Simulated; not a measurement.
# SiNi3: a frozen normal mode, part 2 of 2

Aim: for SiNi3, trace the energy along mode 4.

DFT PBEsol, scalar-relativistic, plane waves, PAW. The steps go on from the part before.

**8. At x = 0.105 Å**

input.yaml

```yaml
crystal:
  lattice:
    - [3.46124576, 0.0, 0.0]
    - [0.0, 3.46124576, 0.0]
    - [0.0, 0.0, 6.9224915201]
  atoms:
    - { symbol: Si, position: [0.0, 0.0, 0.5] }
    - { symbol: Si, position: [0.0, 0.0, 0.0] }
    - { symbol: Ni, position: [-0.0134857953, 0.4728264823, 0.25] }
    - { symbol: Ni, position: [0.0134857953, 0.5271735177, 0.75] }
    - { symbol: Ni, position: [0.4808569465, -0.0191430535, 0.25] }
    - { symbol: Ni, position: [0.5191430535, 0.0191430535, 0.75] }
    - { symbol: Ni, position: [0.5, 0.5, 0.0] }
    - { symbol: Ni, position: [0.5, 0.5, 0.5] }
basis:
  ecutwfc: 420
kpoints:
  mp_grid: { grid: [14, 14, 8] }
hamiltonian:
  xc: pbesol
scf:
  occupations: { method: gaussian, width: 0.15 }
output:
  forces: true
  stress: true
  eigenvalues: true
```

Command:

```console
$ dft run input.yaml --threads 2 --pin off --max-ram 5120MiB --backend cpu --events-out ev --progress --plain --runs-dir out
```

Standard output (excerpt; [...] marks lines left out):

```text
[...]
SCF converged after 7 iterations
Free energy (F): -36076.989085 eV
[...]
E sigma→0 (E₀):  -36076.968245 eV
Entropy (-TS):   -0.041680 eV (-5.210 meV/atom)
Fermi energy:    18.224701 eV
[...]
--- Forces (eV/Å), atoms counted from 1 ---
  atom   1  Si    -0.00000000    -0.00000000    -0.00000000
  atom   2  Si     0.00000000    -0.00000000     0.00000000
  atom   3  Ni     0.22006568     0.45759631     0.00000000
  atom   4  Ni    -0.22006568    -0.45759631    -0.00000000
  atom   5  Ni     0.32057955     0.31580221     0.00000000
  atom   6  Ni    -0.32057955    -0.31580221    -0.00000000
  atom   7  Ni     0.00000000     0.00000000    -0.00000000
  atom   8  Ni     0.00000000     0.00000000    -0.00000000
[...]
--- Stress (GPa, compression-positive) ---
        0.346110      -0.364954      -0.000000
       -0.364955       0.564052      -0.000000
       -0.000000      -0.000000       1.063985
  P = ⅓ Tr σ = 0.6580 GPa (6.580 kbar)
--- Band table (eV; the first three rows and the last of 500) ---
[...]
```

It took 46 s on 2 threads of Intel Xeon Platinum 8488C (Sapphire Rapids), shared host; peak memory 2 GiB.

**9. Point x = 0.075 Å**

input.yaml

```yaml
crystal:
  lattice:
    - [3.46124576, 0.0, 0.0]
    - [0.0, 3.46124576, 0.0]
    - [0.0, 0.0, 6.9224915201]
  atoms:
    - { symbol: Si, position: [0.0, 0.0, 0.5] }
    - { symbol: Si, position: [0.0, 0.0, 0.0] }
    - { symbol: Ni, position: [-0.0096327109, 0.4805903445, 0.25] }
    - { symbol: Ni, position: [0.0096327109, 0.5194096555, 0.75] }
    - { symbol: Ni, position: [0.4863263904, -0.0136736096, 0.25] }
    - { symbol: Ni, position: [0.5136736096, 0.0136736096, 0.75] }
    - { symbol: Ni, position: [0.5, 0.5, 0.0] }
    - { symbol: Ni, position: [0.5, 0.5, 0.5] }
basis:
  ecutwfc: 420
kpoints:
  mp_grid: { grid: [14, 14, 8] }
hamiltonian:
  xc: pbesol
scf:
  occupations: { method: gaussian, width: 0.15 }
output:
  forces: true
  stress: true
  eigenvalues: true
```

Command:

```console
$ dft run input.yaml --threads 2 --pin off --max-ram 5120MiB --backend cpu --events-out ev --progress --plain --runs-dir out
```

Standard output (excerpt; [...] marks lines left out):

```text
Warning: RAYON_NUM_THREADS=2 ignored (pool sized by the plan → 2); use --threads N
[...]
Pseudopotentials: kind: paw
Pseudopotential: Si, paw, valence charge 4, recommended cutoff 420 eV (normal), Si.paw
Pseudopotential: Ni, paw, valence charge 18, recommended cutoff 420 eV (normal), Ni.paw
Functional definition: PBEsol
[...]
Crystal: 8 atoms, lattice volume = 82.933 Å³
Basis set: ecut = 420 eV, 1619 PW (Γ), exchange–correlation on 48×48×96 points (8 copies of the dense FFT grid, shifted against one another)
Bands: 70, of which v1, the nominal top of the filled ones, is band 58 counted from 1 (57 counted from 0)
Symmetry: 4 space group operations
Space group: P21/m (ITA 11), of the structure as read, at distance tolerance 4.4e-5 Å
k-points: 500 of 1568
[...]
SCF converged after 7 iterations
Free energy (F): -36077.035848 eV
[...]
E sigma→0 (E₀):  -36077.014957 eV
Entropy (-TS):   -0.041782 eV (-5.223 meV/atom)
Fermi energy:    18.226211 eV
[...]
--- Forces (eV/Å), atoms counted from 1 ---
  atom   1  Si    -0.00000000     0.00000000     0.00000000
  atom   2  Si    -0.00000000     0.00000000     0.00000000
  atom   3  Ni     0.15893087     0.32533709     0.00000000
  atom   4  Ni    -0.15893087    -0.32533709    -0.00000000
  atom   5  Ni     0.22853554     0.22684554     0.00000000
  atom   6  Ni    -0.22853554    -0.22684554    -0.00000000
  atom   7  Ni     0.00000000     0.00000000    -0.00000000
  atom   8  Ni     0.00000000     0.00000000    -0.00000000
[...]
--- Stress (GPa, compression-positive) ---
        0.164844      -0.185824      -0.000000
       -0.185825       0.276902      -0.000000
       -0.000000      -0.000000       0.530650
  P = ⅓ Tr σ = 0.3241 GPa (3.241 kbar)
--- Band table (eV; the first three rows and the last of 500) ---
[...]
```

It took 47 s on 2 threads of Intel Xeon Platinum 8488C (Sapphire Rapids), shared host; peak memory 2 GiB.

**10. Point x = 0.045 Å**

input.yaml

```yaml
crystal:
  lattice:
    - [3.46124576, 0.0, 0.0]
    - [0.0, 3.46124576, 0.0]
    - [0.0, 0.0, 6.9224915201]
  atoms:
    - { symbol: Si, position: [0.0, 0.0, 0.5] }
    - { symbol: Si, position: [0.0, 0.0, 0.0] }
    - { symbol: Ni, position: [-0.0057796265, 0.4883542067, 0.25] }
    - { symbol: Ni, position: [0.0057796265, 0.5116457933, 0.75] }
    - { symbol: Ni, position: [0.4917958342, -0.0082041658, 0.25] }
    - { symbol: Ni, position: [0.5082041658, 0.0082041658, 0.75] }
    - { symbol: Ni, position: [0.5, 0.5, 0.0] }
    - { symbol: Ni, position: [0.5, 0.5, 0.5] }
basis:
  ecutwfc: 420
kpoints:
  mp_grid: { grid: [14, 14, 8] }
hamiltonian:
  xc: pbesol
scf:
  occupations: { method: gaussian, width: 0.15 }
output:
  forces: true
  stress: true
  eigenvalues: true
```

Command:

```console
$ dft run input.yaml --threads 2 --pin off --max-ram 5120MiB --backend cpu --events-out ev --progress --plain --runs-dir out
```

Standard output (excerpt; [...] marks lines left out):

```text
Warning: RAYON_NUM_THREADS=2 ignored (pool sized by the plan → 2); use --threads N
[...]
Pseudopotentials: kind: paw
Pseudopotential: Si, paw, valence charge 4, recommended cutoff 420 eV (normal), Si.paw
Pseudopotential: Ni, paw, valence charge 18, recommended cutoff 420 eV (normal), Ni.paw
Functional definition: PBEsol
[...]
Crystal: 8 atoms, lattice volume = 82.933 Å³
Basis set: ecut = 420 eV, 1619 PW (Γ), exchange–correlation on 48×48×96 points (8 copies of the dense FFT grid, shifted against one another)
Bands: 70, of which v1, the nominal top of the filled ones, is band 58 counted from 1 (57 counted from 0)
Symmetry: 4 space group operations
Space group: P21/m (ITA 11), of the structure as read, at distance tolerance 4.4e-5 Å
k-points: 500 of 1568
[...]
SCF converged after 7 iterations
Free energy (F): -36077.067020 eV
[...]
E sigma→0 (E₀):  -36077.046090 eV
Entropy (-TS):   -0.041859 eV (-5.232 meV/atom)
Fermi energy:    18.227238 eV
[...]
--- Forces (eV/Å), atoms counted from 1 ---
  atom   1  Si    -0.00000000    -0.00000000    -0.00000000
  atom   2  Si     0.00000000    -0.00000000     0.00000000
  atom   3  Ni     0.09605081     0.19458179     0.00000000
  atom   4  Ni    -0.09605081    -0.19458179    -0.00000000
  atom   5  Ni     0.13693575     0.13661233     0.00000000
  atom   6  Ni    -0.13693575    -0.13661233    -0.00000000
  atom   7  Ni     0.00000000    -0.00000000    -0.00000000
  atom   8  Ni     0.00000000    -0.00000000    -0.00000000
[...]
--- Stress (GPa, compression-positive) ---
        0.043344      -0.066808      -0.000000
       -0.066809       0.083892      -0.000000
       -0.000000      -0.000000       0.175469
  P = ⅓ Tr σ = 0.1009 GPa (1.009 kbar)
--- Band table (eV; the first three rows and the last of 500) ---
[...]
```

Wall time 47 s (2 threads of Intel Xeon Platinum 8488C (Sapphire Rapids), shared host); peak memory 1.9 GiB.

**11. x = 0.015 Å**

input.yaml

```yaml
crystal:
  lattice:
    - [3.46124576, 0.0, 0.0]
    - [0.0, 3.46124576, 0.0]
    - [0.0, 0.0, 6.9224915201]
  atoms:
    - { symbol: Si, position: [0.0, 0.0, 0.5] }
    - { symbol: Si, position: [0.0, 0.0, 0.0] }
    - { symbol: Ni, position: [-0.0019265422, 0.4961180689, 0.25] }
    - { symbol: Ni, position: [0.0019265422, 0.5038819311, 0.75] }
    - { symbol: Ni, position: [0.4972652781, -0.0027347219, 0.25] }
    - { symbol: Ni, position: [0.5027347219, 0.0027347219, 0.75] }
    - { symbol: Ni, position: [0.5, 0.5, 0.0] }
    - { symbol: Ni, position: [0.5, 0.5, 0.5] }
basis:
  ecutwfc: 420
kpoints:
  mp_grid: { grid: [14, 14, 8] }
hamiltonian:
  xc: pbesol
scf:
  occupations: { method: gaussian, width: 0.15 }
output:
  forces: true
  stress: true
  eigenvalues: true
```

Command:

```console
$ dft run input.yaml --threads 2 --pin off --max-ram 5120MiB --backend cpu --events-out ev --progress --plain --runs-dir out
```

Standard output (excerpt; [...] marks lines left out):

```text
[...]
SCF converged after 7 iterations
Free energy (F): -36077.082604 eV
[...]
E sigma→0 (E₀):  -36077.061654 eV
Entropy (-TS):   -0.041899 eV (-5.237 meV/atom)
Fermi energy:    18.227758 eV
[...]
--- Forces (eV/Å), atoms counted from 1 ---
  atom   1  Si    -0.00000000     0.00000000     0.00000000
  atom   2  Si    -0.00000000     0.00000000     0.00000000
  atom   3  Ni     0.03213176     0.06475557     0.00000000
  atom   4  Ni    -0.03213176    -0.06475557    -0.00000000
  atom   5  Ni     0.04561398     0.04562156     0.00000000
  atom   6  Ni    -0.04561398    -0.04562156    -0.00000000
  atom   7  Ni     0.00000000     0.00000000    -0.00000000
  atom   8  Ni     0.00000000     0.00000000    -0.00000000
[...]
--- Stress (GPa, compression-positive) ---
       -0.017613      -0.007420      -0.000000
       -0.007421      -0.013097      -0.000000
       -0.000000      -0.000000      -0.002023
  P = ⅓ Tr σ = -0.0109 GPa (-0.109 kbar)
--- Band table (eV; the first three rows and the last of 500) ---
[...]
```

It took 48 s on 2 threads of Intel Xeon Platinum 8488C (Sapphire Rapids), shared host; peak memory 2 GiB.

**12. The scan collected**

Collected from the runs (energy zero: the undisturbed cell):

```tsv
x (Å)	ΔE (meV/cell)	force along the mode (eV/Å)	pressure (GPa)
-0.120	124.7	2.079	0.9
-0.060	31.2	1.039	0.2
0.000	0.0	0.000	0.0
0.015	1.9	-0.260	0.0
0.030	7.8	-0.520	0.0
0.045	17.5	-0.779	0.1
0.075	48.7	-1.299	0.3
0.090	70.1	-1.559	0.5
0.105	95.5	-1.819	0.7
```

Not run, since symmetry makes them alike: 0.120 repeats -0.120, -0.090 repeats 0.090, 0.060 repeats -0.060, -0.030 repeats 0.030. Energy, pressure and gap are the same there.

**13. Summary of results**

This closing draws on all 2 parts.

| quantity | value |
| --- | --- |
| harmonic wavenumber of the mode | 149 cm⁻¹ |
| the same from the force at an amplitude of 0.015 Å | 149 cm⁻¹ |

In words: The force at the smallest amplitude gives 149 cm⁻¹ against 149 cm⁻¹ from the phonon run, so the curve is close to a parabola there. No sampled point lies below the undisturbed cell. The final runs have no spin polarisation, so a magnetic state may lie lower.
